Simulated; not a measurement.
Input file:

```yaml
crystal:
  lattice:
    - [5.806, 0.0, 0.0]
    - [-2.903, 5.028143, 0.0]
    - [0.0, 0.0, 18.07875]
  atoms:
    - { symbol: W, position: [0.0, 0.0, 0.0553136] }
    - { symbol: C, position: [0.3333333, 0.1666667, 0.1336237] }
    - { symbol: W, position: [0.0, 0.0, 0.2119339] }
    - { symbol: C, position: [0.3333333, 0.1666667, 0.2902441] }
    - { symbol: W, position: [0.0, 0.0, 0.3685542] }
    - { symbol: C, position: [0.3333333, 0.1666667, 0.4468644] }
    - { symbol: W, position: [0.0, 0.5, 0.0553136] }
    - { symbol: C, position: [0.3333333, 0.6666667, 0.1336237] }
    - { symbol: W, position: [0.0, 0.5, 0.2119339] }
    - { symbol: C, position: [0.3333333, 0.6666667, 0.2902441] }
    - { symbol: W, position: [0.0, 0.5, 0.3685542] }
    - { symbol: C, position: [0.3333333, 0.6666667, 0.4468644] }
    - { symbol: W, position: [0.5, 0.0, 0.0553136] }
    - { symbol: C, position: [0.8333333, 0.1666667, 0.1336237] }
    - { symbol: W, position: [0.5, 0.0, 0.2119339] }
    - { symbol: C, position: [0.8333333, 0.1666667, 0.2902441] }
    - { symbol: W, position: [0.5, 0.0, 0.3685542] }
    - { symbol: C, position: [0.8333333, 0.1666667, 0.4468644] }
    - { symbol: W, position: [0.5, 0.5, 0.0553136] }
    - { symbol: C, position: [0.8333333, 0.6666667, 0.1336237] }
    - { symbol: W, position: [0.5, 0.5, 0.2119339] }
    - { symbol: C, position: [0.8333333, 0.6666667, 0.2902441] }
    - { symbol: W, position: [0.5, 0.5, 0.3685542] }
    - { symbol: C, position: [0.8333333, 0.6666667, 0.4468644] }
    - { symbol: C, position: [0.0885447, 0.9358975, 0.4960935] }
basis:
  ecutwfc: 420.0
kpoints:
  mp_grid: { grid: [3, 3, 1] }
hamiltonian:
  xc: pbe
  pseudopotentials: { kind: paw, paw: { folder: soft_1 } }
scf:
  occupations: { method: fermi_dirac, width: 0.05 }
  lower_state_search: "off"
relax:
  f_tol: 0.03
  max_steps: 60
  adjacent_minimum: "off"
  constraints: [{ sites: [0, 1, 6, 7, 12, 13, 18, 19] }]
```

Run as:

```bash
$ dft run input.yaml --threads 4 --pin off --max-ram 10240MiB --backend cpu --events-out ev --progress --plain --runs-dir out
```

Hardware: 4 threads of AMD EPYC 7B13 (Zen 3), with other jobs on the host.

Q: Roughly how long does this run take, and how much memory?

A: 64 s, with a peak of 1.6 GiB, for 10 ionic steps.
